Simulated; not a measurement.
# Ni3Ge: a relaxation, part 2 of 2

Aim: relax the cell and atoms of Ni3Ge.

DFT PBE, scalar-relativistic, plane waves, PAW. The steps go on from the part before.

### 4 Full relaxation

The input, input.yaml:

```yaml
crystal:
  lattice:
    - [3.576747517, 0.0, 0.0]
    - [0.0, 3.576747517, 0.0]
    - [0.0, 0.0, 3.576747517]
  atoms:
    - { symbol: Ni, position: [0.5, 0.0, 0.5] }
    - { symbol: Ni, position: [0.0, 0.5, 0.5] }
    - { symbol: Ni, position: [0.5, 0.5, 0.0] }
    - { symbol: Ge, position: [0.0, 0.0, 0.0] }
basis:
  ecutwfc: 420
kpoints:
  mp_grid: { grid: [12, 12, 12] }
hamiltonian:
  xc: pbe
scf:
  occupations: { method: gaussian, width: 0.1 }
output:
  forces: true
  stress: true
  eigenvalues: true
  write_density: true
  write_potential: true
  elf: true
  volumetric_format: npy
relax:
  adjacent_minimum: "off"
  f_tol: 0.005
  max_steps: 80
  cell: { stress_tol: 0.05 }
```

The run is started by

```console
$ dft run input.yaml --threads 1 --pin off --max-ram 2560MiB --backend cpu --events-out ev --progress --plain --runs-dir out
```

The program printed:

```text
Warning: RAYON_NUM_THREADS=1 ignored (pool sized by the plan → 1); use --threads N
Engine: dft, x86_64-unknown-linux-gnu
Pseudopotentials: kind: paw
Pseudopotential: Ni, paw, valence charge 18, recommended cutoff 420 eV (normal), Ni.paw
Pseudopotential: Ge, paw, valence charge 14, recommended cutoff 420 eV (normal), Ge.paw
Functional definition: PBE
  parameter kappa = 0.804
  parameter beta = 0.06672455060314922
  exchange = pbe_x(kappa = kappa, mu = beta*pi^2/3)
  correlation = pbe_c(beta = beta)
Crystal: 4 atoms, lattice volume = 45.758 Å³
Basis set: ecut = 420 eV, 895 PW (Γ), exchange–correlation on 48×48×48 points (8 copies of the dense FFT grid, shifted against one another)
Bands: 41, of which v1, the nominal top of the filled ones, is band 34 counted from 1 (33 counted from 0)
Symmetry: 48 space group operations
Space group: Pm-3m (ITA 221), of the structure as read, at distance tolerance 3.6e-5 Å
k-points: 84 of 1728
Non-local potential: Ni, projectors of the file, l = 0: 3, l = 1: 2, l = 2: 3, l = 3: 1
Non-local potential: Ge, projectors of the file, l = 0: 2, l = 1: 2, l = 2: 3, l = 3: 1
PAW form: soft (Blöchl's): semilocal exchange-correlation on the pseudo side does not see the compensation charge
PAW one-centre angular grid: Ni, 590 points (default); XC on 64 Gauss nodes
PAW one-centre angular grid: Ge, 590 points (default); XC on 64 Gauss nodes
Initial density: superposition of atomic densities (neutral atoms: chi_scale 0, normalization atom), corrected by the library's trained network
Initial wavefunctions: pseudopotential atomic-orbital guess
Functional: x = pbe(κ = 0.804, μ = 0.2195149727645171), c = pbe(β = 0.06672455060314922)
SCF iter   1: F=—  HF=-21815.290370 eV  |F-HF|=—  |Δ(HF+E_count)|=         —  Δρ=4.50e-3  dr2=8.88e-3  ethr=1.77e-3  ⟨swp⟩=5.5  Hψ=11049  notcnv=0  defer=29
preconditioner: auto → Kerker (q_TF=auto, 2.915 Å⁻¹)  [metal: Δε(μ)=0.037 eV  Ē_g=12.989 eV  σ=0.100 eV  W_gap=0.20  n_scr=18 (ndim 8)  ℏωp=36.4 eV  f_vac=0.000  D(μ)=2.08/eV (n_scr^D=18)]
SCF iter   2: F=—  HF=-21815.289628 eV  |F-HF|=—  |Δ(HF+E_count)|=   7.43e-4  Δρ=2.12e-3  dr2=3.06e-3  ethr=1.31e-5  ⟨swp⟩=2.3  Hψ=6595  notcnv=0  defer=29
SCF iter   3: F=—  HF=-21815.289063 eV  |F-HF|=—  |Δ(HF+E_count)|=   5.65e-4  Δρ=1.10e-3  dr2=7.89e-4  ethr=4.50e-6  ⟨swp⟩=1.9  Hψ=3559  notcnv=0  defer=29
SCF iter   4: F=—  HF=-21815.288889 eV  |F-HF|=—  |Δ(HF+E_count)|=   1.74e-4  Δρ=2.36e-4  dr2=3.35e-5  ethr=1.16e-6  ⟨swp⟩=2.2  Hψ=4376  notcnv=0  defer=29
SCF iter   5: F=—  HF=-21815.288780 eV  |F-HF|=—  |Δ(HF+E_count)|=   1.08e-4  Δρ=8.66e-5  dr2=2.42e-6  ethr=4.92e-8  ⟨swp⟩=2.0  Hψ=4883  notcnv=0  defer=29
SCF iter   6: F=—  HF=-21815.288780 eV  |F-HF|=—  |Δ(HF+E_count)|=   5.68e-8  Δρ=3.37e-5  dr2=3.00e-7  ethr=3.56e-9  ⟨swp⟩=2.0  Hψ=5296  notcnv=0  defer=29
SCF iter   7: F=-21815.288780 eV  HF=-21815.288780 eV  |F-HF|=3.44e-8  |Δ(HF+E_count)|=   2.25e-7  Δρ=1.18e-5  dr2=6.98e-8  ethr=1.47e-10  ⟨swp⟩=11.6  Hψ=24322  notcnv=0
SCF 1 converged in 7 iterations: F = -21815.288780 eV  dr2 = 6.98e-8
relax step   1: F+E_penalty+E_count = -21815.28878006 eV  Δ(F+E_penalty+E_count) = +0.000e0 eV  max|allowed force component| = 5.423e-29 eV/Å  Δτ_max = 0.0000 Å  P = +0.187 GPa  Ω = 45.758 Å³  (7 SCF iters, dr2 threshold 1.00e-7 eV, accepted)
Crystal: 4 atoms, lattice volume = 45.784 Å³
Initial density: handed on by an earlier stage of this run
Initial wavefunctions: those handed on with the density
iter 1 solved again at ethr=1.32e-9 eV; its pass at ethr=3.10e-3 eV (dr2=8.98e-7 eV) is discarded
SCF iter   1: F=—  HF=-21815.288893 eV  |F-HF|=—  |Δ(HF+E_count)|=         —  Δρ=5.56e-5  dr2=9.22e-7  ethr=1.32e-9  ⟨swp⟩=2.1  Hψ=14107  notcnv=0
preconditioner: auto → Kerker (q_TF=auto, 2.914 Å⁻¹)  [metal: Δε(μ)=0.029 eV  Ē_g=12.990 eV  σ=0.100 eV  W_gap=0.16  n_scr=18 (ndim 8)  ℏωp=36.4 eV  f_vac=0.000  D(μ)=2.14/eV (n_scr^D=18)]
SCF iter   2: F=—  HF=-21815.288792 eV  |F-HF|=—  |Δ(HF+E_count)|=   1.02e-4  Δρ=2.49e-5  dr2=2.93e-7  ethr=1.32e-9  ⟨swp⟩=1.6  Hψ=4336  notcnv=0
iter 3 did not close the SCF: its close was put off for the readings that it lacked (scf_convergence_deferred on its scf_iter line)
SCF iter   3: F=-21815.288791 eV  HF=-21815.288791 eV  |F-HF|=3.06e-8  |Δ(HF+E_count)|=   9.49e-8  Δρ=8.06e-6  dr2=4.40e-8  ethr=4.31e-10  ⟨swp⟩=1.9  Hψ=3713  notcnv=0
iter 4 did not close the SCF: its close was put off for the readings that it lacked (scf_convergence_deferred on its scf_iter line)
SCF iter   4: F=-21815.288791 eV  HF=-21815.288791 eV  |F-HF|=1.39e-8  |Δ(HF+E_count)|=   1.29e-8  Δρ=5.72e-6  dr2=1.49e-8  ethr=6.47e-11  ⟨swp⟩=2.6  Hψ=5684  notcnv=0
iter 5 did not close the SCF: its close was put off for the readings that it lacked (scf_convergence_deferred on its scf_iter line)
SCF iter   5: F=-21815.288791 eV  HF=-21815.288791 eV  |F-HF|=9.82e-11  |Δ(HF+E_count)|=   2.78e-9  Δρ=5.62e-7  dr2=6.00e-11  ethr=2.19e-11  ⟨swp⟩=2.2  Hψ=4544  notcnv=0
SCF iter   6: F=-21815.288791 eV  HF=-21815.288791 eV  |F-HF|=7.28e-11  |Δ(HF+E_count)|=  5.46e-11  Δρ=3.56e-7  dr2=3.03e-11  ethr=1.00e-12  ⟨swp⟩=4.6  Hψ=16786  notcnv=0
SCF 2 converged in 6 iterations: F = -21815.288791 eV  dr2 = 3.03e-11
relax step   2: F+E_penalty+E_count = -21815.28879148 eV  Δ(F+E_penalty+E_count) = -1.143e-5 eV  max|allowed force component| = 5.706e-29 eV/Å  Δτ_max = 0.0000 Å  P = +0.077 GPa  Ω = 45.784 Å³  energy of the carried Pulay correction = -1.038e-5 eV  (6 SCF iters, dr2 threshold 8.74e-8 eV, accepted)
Crystal: 4 atoms, lattice volume = 45.803 Å³
iter 1 solved again at ethr=6.25e-10 eV; its pass at ethr=3.10e-3 eV (dr2=4.25e-7 eV) is discarded
SCF iter   1: F=—  HF=-21815.288891 eV  |F-HF|=—  |Δ(HF+E_count)|=         —  Δρ=3.53e-5  dr2=4.44e-7  ethr=6.25e-10  ⟨swp⟩=2.2  Hψ=14108  notcnv=0
preconditioner: auto → Kerker (q_TF=auto, 2.914 Å⁻¹)  [metal: Δε(μ)=0.029 eV  Ē_g=12.987 eV  σ=0.100 eV  W_gap=0.16  n_scr=18 (ndim 8)  ℏωp=36.4 eV  f_vac=0.000  D(μ)=2.14/eV (n_scr^D=18)]
SCF iter   2: F=—  HF=-21815.288789 eV  |F-HF|=—  |Δ(HF+E_count)|=   1.02e-4  Δρ=1.48e-5  dr2=1.43e-7  ethr=6.25e-10  ⟨swp⟩=2.6  Hψ=4879  notcnv=0
SCF iter   3: F=—  HF=-21815.288789 eV  |F-HF|=—  |Δ(HF+E_count)|=   4.49e-8  Δρ=5.73e-6  dr2=3.00e-8  ethr=2.10e-10  ⟨swp⟩=1.7  Hψ=3595  notcnv=0
iter 4 did not close the SCF: its close was put off for the readings that it lacked (scf_convergence_deferred on its scf_iter line)
SCF iter   4: F=-21815.288789 eV  HF=-21815.288789 eV  |F-HF|=5.58e-9  |Δ(HF+E_count)|=   9.54e-9  Δρ=3.52e-6  dr2=6.13e-9  ethr=4.41e-11  ⟨swp⟩=2.1  Hψ=4568  notcnv=0
iter 5 did not close the SCF: its close was put off for the readings that it lacked (scf_convergence_deferred on its scf_iter line)
SCF iter   5: F=-21815.288789 eV  HF=-21815.288789 eV  |F-HF|=2.18e-11  |Δ(HF+E_count)|=   1.28e-9  Δρ=4.25e-7  dr2=3.37e-11  ethr=9.01e-12  ⟨swp⟩=2.5  Hψ=4962  notcnv=0
SCF iter   6: F=-21815.288789 eV  HF=-21815.288789 eV  |F-HF|=1.09e-11  |Δ(HF+E_count)|=  5.09e-11  Δρ=1.84e-7  dr2=1.34e-11  ethr=1.00e-12  ⟨swp⟩=4.5  Hψ=16220  notcnv=0
SCF 3 converged in 6 iterations: F = -21815.288789 eV  dr2 = 1.34e-11
relax step   3: F+E_penalty+E_count = -21815.28878869 eV  Δ(F+E_penalty+E_count) = +2.792e-6 eV  max|allowed force component| = 2.261e-29 eV/Å  Δτ_max = 0.0000 Å  P = +0.000 GPa  Ω = 45.803 Å³  energy of the carried Pulay correction = -1.757e-5 eV  (6 SCF iters, accepted)
Initial wavefunctions: pseudopotential atomic-orbital guess (no wavefunctions were taken with the density)
iter 1 solved again at ethr=2.49e-8 eV; its pass at ethr=3.10e-3 eV (dr2=1.69e-5 eV) is discarded
SCF iter   1: F=—  HF=-21815.288906 eV  |F-HF|=—  |Δ(HF+E_count)|=         —  Δρ=2.31e-6  dr2=7.35e-10  ethr=2.49e-8  ⟨swp⟩=3.1  Hψ=21250  notcnv=0
eigensolver tolerance schedule: the retry pair's looser diagonalisation over-reported the residual by 23004.78 of it (diagonalisation noise at 0.23 of the residual, at the tolerance the schedule requests for it); recorded, not acted on — ethr = c·dr2/N_el stays at c = 1.0e-1
SCF iter   2: F=—  HF=-21815.288808 eV  |F-HF|=—  |Δ(HF+E_count)|=   9.83e-5  Δρ=1.39e-6  dr2=3.78e-10  ethr=1.08e-12  ⟨swp⟩=3.1  Hψ=9171  notcnv=0
SCF iter   3: F=—  HF=-21815.288808 eV  |F-HF|=—  |Δ(HF+E_count)|=  1.13e-10  Δρ=9.90e-7  dr2=3.12e-10  ethr=1.00e-12  ⟨swp⟩=2.0  Hψ=5298  notcnv=0
iter 4 did not close the SCF: its close was put off for the readings that it lacked (scf_convergence_deferred on its scf_iter line)
SCF iter   4: F=-21815.288808 eV  HF=-21815.288808 eV  |F-HF|=3.64e-12  |Δ(HF+E_count)|=  5.46e-11  Δρ=1.61e-7  dr2=3.91e-12  ethr=1.00e-12  ⟨swp⟩=1.0  Hψ=3444  notcnv=0
iter 5 did not close the SCF: its close was put off for the readings that it lacked (scf_convergence_deferred on its scf_iter line)
SCF iter   5: F=-21815.288808 eV  HF=-21815.288808 eV  |F-HF|=0.00e0  |Δ(HF+E_count)|=    0.00e0  Δρ=6.18e-8  dr2=5.85e-13  ethr=1.00e-12  ⟨swp⟩=1.0  Hψ=3444  notcnv=0
iter 6 did not close the SCF: its close was put off for the readings that it lacked (scf_convergence_deferred on its scf_iter line)
SCF iter   6: F=-21815.288808 eV  HF=-21815.288808 eV  |F-HF|=7.28e-12  |Δ(HF+E_count)|=  3.64e-12  Δρ=3.63e-8  dr2=2.22e-13  ethr=1.00e-12  ⟨swp⟩=1.0  Hψ=3444  notcnv=0
iter 7 did not close the SCF: its close was put off for the readings that it lacked (scf_convergence_deferred on its scf_iter line)
SCF iter   7: F=-21815.288808 eV  HF=-21815.288808 eV  |F-HF|=3.64e-12  |Δ(HF+E_count)|=  7.28e-12  Δρ=1.16e-8  dr2=2.98e-14  ethr=1.00e-12  ⟨swp⟩=1.0  Hψ=3444  notcnv=0
SCF iter   8: F=-21815.288808 eV  HF=-21815.288808 eV  |F-HF|=0.00e0  |Δ(HF+E_count)|=    0.00e0  Δρ=3.99e-9  dr2=4.71e-15  ethr=1.00e-12  ⟨swp⟩=2.6  Hψ=10623  notcnv=0
SCF 4 converged in 8 iterations: F = -21815.288808 eV  dr2 = 4.71e-15
relax step   4: F+E_penalty+E_count = -21815.28880802 eV  Δ(F+E_penalty+E_count) = -1.933e-5 eV  max|allowed force component| = 8.004e-30 eV/Å  Δτ_max = 0.0000 Å  P = -0.000 GPa  Ω = 45.803 Å³  stress off target by 4.99e-4 GPa  SCF on the basis re-selected at this cell (its energy is not comparable with the rows above)  (8 SCF iters)
basis re-selected at this cell: Δ(F+E_penalty+E_count) = -1.933e-5 eV, ΔP = -0.001 GPa vs the last step (what re-selecting the basis moved, of the pressure what is left beyond the Pulay correction that the steps carried, after the strain that the cell walked since its last selection, with what the two solves' SCF thresholds leave and, on support functions, any second-order correction that the steps lacked; it is no measure of the basis error at this ecutwfc). This SCF's stress stands 4.99e-4 GPa from its target on what of the cell is left free (relax.cell.stress_tol is 5.00e-2 GPa) and its largest allowed force component is 8.00e-30 eV/Å (relax.f_tol is 5.00e-3 eV/Å): within both
SCF converged after 8 iterations
Free energy (F): -21815.288808 eV
Harris-Foulkes:  -21815.288808 eV  (|F-HF|=0.00e0)
Internal energy: -21815.278116 eV  (E = F + TS)
E sigma→0 (E₀):  -21815.283462 eV
Entropy (-TS):   -0.010692 eV (-2.673 meV/atom)
Fermi energy:    17.830630 eV
--- Per-component energies (eV) ---
  E_band       = -887.100154
  E_kinetic    = 964.943133
  E_local      = -12403.550582  (includes V_loc(G=0)·N_el)
  E_nonlocal   = 2333.811692
  E_hartree    = 5258.697944
  E_xc         = -331.439588
  E_vxc        = -394.829536  (∫ρ·V_xc dr)
  E_paw        = -6917.932479  (= ΣΔE_a)
  E_vpaw       = -1904.872437  (= ΣTr[D̂ρ^β])
  E_aug_tail   = 0.001686  (compensation charges beyond the density's cutoff)
  E_ewald      = -10719.809923
  E_smearing   = -0.010692  (= −TS)
  E_closure    = -0.000000  (closes the sum)
  Σ components = -21815.288808   (vs F -21815.288808, Δ=0.00e0)
--- Forces (eV/Å), atoms counted from 1 ---
  atom   1  Ni    -0.00000000    -0.00000000    -0.00000000
  atom   2  Ni     0.00000000    -0.00000000    -0.00000000
  atom   3  Ni     0.00000000     0.00000000     0.00000000
  atom   4  Ge    -0.00000000     0.00000000    -0.00000000
  max |Σ_I F_I| component: 6.84e-30 eV/Å
--- Stress (GPa, compression-positive) ---
       -0.000499       0.000000       0.000000
        0.000000      -0.000499      -0.000000
        0.000000      -0.000000      -0.000499
  P = ⅓ Tr σ = -0.0005 GPa (-0.005 kbar)
--- Band table (eV; the first three rows and the last of 84) ---
  k-point 0: bands = ["-85.2089", "-85.1816", "-85.1816", "-45.6764", "-45.6764", "-45.6764", "-45.6335", "-45.6335", "-45.6335", "-45.4894", "-45.4894", "-45.4894", "-6.8447", "-6.8447", "-6.8323", "-6.8323", "-6.8323", "5.5643", "13.1594", "14.2076", "14.2076", "14.6134", "14.6134", "14.6134", "16.4491", "16.4491", "16.4491", "16.8874", "16.8874", "16.8874", "17.2589", "17.2589", "17.5496", "17.8560", "17.8560", "17.8560", "21.4225", "24.4479", "24.4479", "28.0507", "28.0507"]
  k-point 1: bands = ["-85.2085", "-85.1820", "-85.1816", "-45.6754", "-45.6754", "-45.6751", "-45.6338", "-45.6338", "-45.6336", "-45.4909", "-45.4901", "-45.4901", "-6.8445", "-6.8432", "-6.8323", "-6.8323", "-6.8322", "5.6403", "13.1652", "14.0637", "14.2598", "14.5993", "14.5993", "14.6320", "16.2217", "16.2217", "16.4277", "16.6148", "17.0553", "17.0553", "17.2589", "17.2662", "17.5182", "17.8560", "17.9975", "17.9975", "21.6758", "24.4482", "24.7285", "27.8053", "27.8771"]
  k-point 2: bands = ["-85.2073", "-85.1832", "-85.1816", "-45.6726", "-45.6726", "-45.6714", "-45.6348", "-45.6348", "-45.6338", "-45.4951", "-45.4919", "-45.4919", "-6.8438", "-6.8391", "-6.8324", "-6.8324", "-6.8320", "5.8646", "13.0139", "13.7629", "14.4109", "14.5513", "14.5513", "14.6853", "15.9499", "15.9499", "16.2244", "16.3667", "17.1032", "17.1032", "17.1934", "17.2545", "17.4286", "17.8563", "18.4790", "18.4790", "22.0534", "24.4493", "25.5492", "27.2153", "27.2153"]
  k-point 83: bands = ["-85.1906", "-85.1906", "-85.1906", "-45.6979", "-45.6979", "-45.6979", "-45.6208", "-45.5900", "-45.5900", "-45.5900", "-45.4615", "-45.4615", "-6.8435", "-6.8435", "-6.8435", "-6.8112", "-6.8112", "9.0080", "13.9047", "13.9047", "13.9047", "14.1274", "14.1274", "14.1274", "15.7684", "15.7684", "15.7684", "16.5500", "16.5500", "16.5500", "16.7236", "16.7236", "17.3378", "17.6346", "17.6346", "17.6346", "18.3926", "21.8304", "21.8304", "21.8304", "34.6070"]
--- Relaxed structure (3 steps of the walk, 3 accepted, 1 SCFs on fresh bases) ---
  F+E_penalty+E_count = -21815.28880802 eV   max|allowed force component| = 8.004e-30 eV/Å   (the final SCF, on the basis selected at the relaxed cell)
  cell:  # Å, volume = 45.8027 Å³
    - [3.5779172051414507, -8.024708101613482e-36, 4.012354050806741e-36]
    - [-8.024708101613482e-36, 3.5779172051414507, 0.0]
    - [4.012354050806741e-36, 0.0, 3.5779172051414507]
  atoms:
    - { symbol: Ni, position: [0.5, -2.9030658085732256e-38, 0.5] }
    - { symbol: Ni, position: [3.5055889010259285e-38, 0.5, 0.5] }
    - { symbol: Ni, position: [0.5, 0.5, 1.0954965322608781e-38] }
    - { symbol: Ge, position: [8.952787214214925e-47, 1.0407217061171509e-38, -6.572979202543542e-39] }
```


The steps of the relaxation:

| step | E - E(step 1) (eV/cell) | largest force component (eV/Å) | pressure (GPa) | volume (Å³) |
| --- | --- | --- | --- | --- |
| 1 | 0.0000 | 0.0000 | 0.19 | 45.76 |
| 2 | 0.0000 | 0.0000 | 0.08 | 45.78 |
| 3 | 0.0000 | 0.0000 | 0.00 | 45.80 |
| 4 | 0.0000 | 0.0000 | 0.00 | 45.80 |

Step 1 is the start. Step 4 repeats the geometry before it on a plane-wave basis chosen anew for that cell, so its energy need not be comparable with the rows above.

|  | before | after | change |
| --- | --- | --- | --- |
| a (Å) | 3.577 | 3.578 | 0.0 % |
| b (Å) | 3.577 | 3.578 | 0.0 % |
| c (Å) | 3.577 | 3.578 | 0.0 % |
| volume (Å³/atom) | 11.44 | 11.45 | +0.1 % |
| shortest distance (Å) | 2.529 | 2.530 | 0.0 % |
| space group (0.01 Å) | Pm-3m | Pm-3m | same |

The run keeps the 48 symmetry operations of the start, so it could not have lowered the symmetry.

Density in a lattice plane of the grid's cell (edges 3.58 and 3.58 Å, at 0.000 of the third edge), which holds Ni and Ge.

Values in e/Å³, 12 rows by 12 columns:
```
22.93  9.95  1.44  0.49  0.26  0.21  0.20  0.21  0.26  0.49  1.44  9.95
 2.25  1.44  0.63  0.39  0.28  0.25  0.24  0.25  0.28  0.39  0.63  1.44
 0.56  0.49  0.39  0.35  0.39  0.57  0.73  0.57  0.39  0.35  0.39  0.49
 0.24  0.26  0.28  0.39  0.82  2.54  4.13  2.54  0.82  0.39  0.28  0.26
 0.20  0.21  0.25  0.57  2.54 14.47 28.82 14.47  2.54  0.57  0.25  0.21
 0.22  0.20  0.24  0.73  4.13 28.82 60.66 28.82  4.13  0.73  0.24  0.20
 0.20  0.21  0.25  0.57  2.54 14.47 28.82 14.47  2.54  0.57  0.25  0.21
 0.24  0.26  0.28  0.39  0.82  2.54  4.13  2.54  0.82  0.39  0.28  0.26
 0.56  0.49  0.39  0.35  0.39  0.57  0.73  0.57  0.39  0.35  0.39  0.49
 2.25  1.44  0.63  0.39  0.28  0.25  0.24  0.25  0.28  0.39  0.63  1.44
22.93  9.95  1.44  0.49  0.26  0.21  0.20  0.21  0.26  0.49  1.44  9.95
56.69 22.93  2.25  0.56  0.24  0.20  0.22  0.20  0.24  0.56  2.25 22.93
```
Columns run along the first of these edges and rows up along the second, over one cell in 12 and 12 even steps from the bottom left corner. Atoms in the plane (fractional): Ni at (0.50, 0.50), Ge at (0.00, 1.00).

ELF in the same plane.

Ten even steps from '0' (0.02) to '9' (0.73):
```
000124444432223444442100
001234444332223344443210
122344544322222344544322
334445443222222234454443
444454432222222223445444
444444322223332222344444
444443222334443322234444
333322223456665432222333
222222223567876532222222
222222234578987543222222
222222223567876532222222
333322223456665432222333
444443222334443322234444
444444322223332222344444
444454432222222223445444
334445443222222234454443
122344544322222344544322
001234444332223344443210
000124444432223444442100
400023444432223444432000
```
Columns run along the first of these edges and rows up along the second, over one cell in 24 and 20 even steps from the bottom left corner. Atoms in the plane (fractional): Ni at (0.50, 0.50), Ge at (0.00, 1.00).

Both are smooth fields of the valence electrons: close to the nuclei they are not physical.

### 5 Outcome

What follows sums up all 2 parts. Changes of volume or cell count from the first structure of part 1.

| quantity | value |
| --- | --- |
| relaxed cell | a = 3.578 Å, b = 3.578 Å, c = 3.578 Å, α = 90.00°, β = 90.00°, γ = 90.00° |
| space group (0.01 Å) | Pm-3m (No. 221) |
| volume | 11.45 Å³/atom |
| formation energy (elements from runs with the same settings, not shown) | -0.28 eV/atom |
| gap on the mesh | none (metal) |

What this shows: The cell grew by 4.1 % in volume on relaxing. A spin-polarised run here lost its starting moments, which speaks against magnetism, though one start doesn't rule it out.

Wall times with 4 atoms in the input: PBE single point, 8.5 s; PBE cell relaxation (2 runs), 9.2 to 36 s each. They ran on one thread of Arm Neoverse V1. Each time covers all that its run computed. The hosts were shared, so the times are rough. The program was a development build.
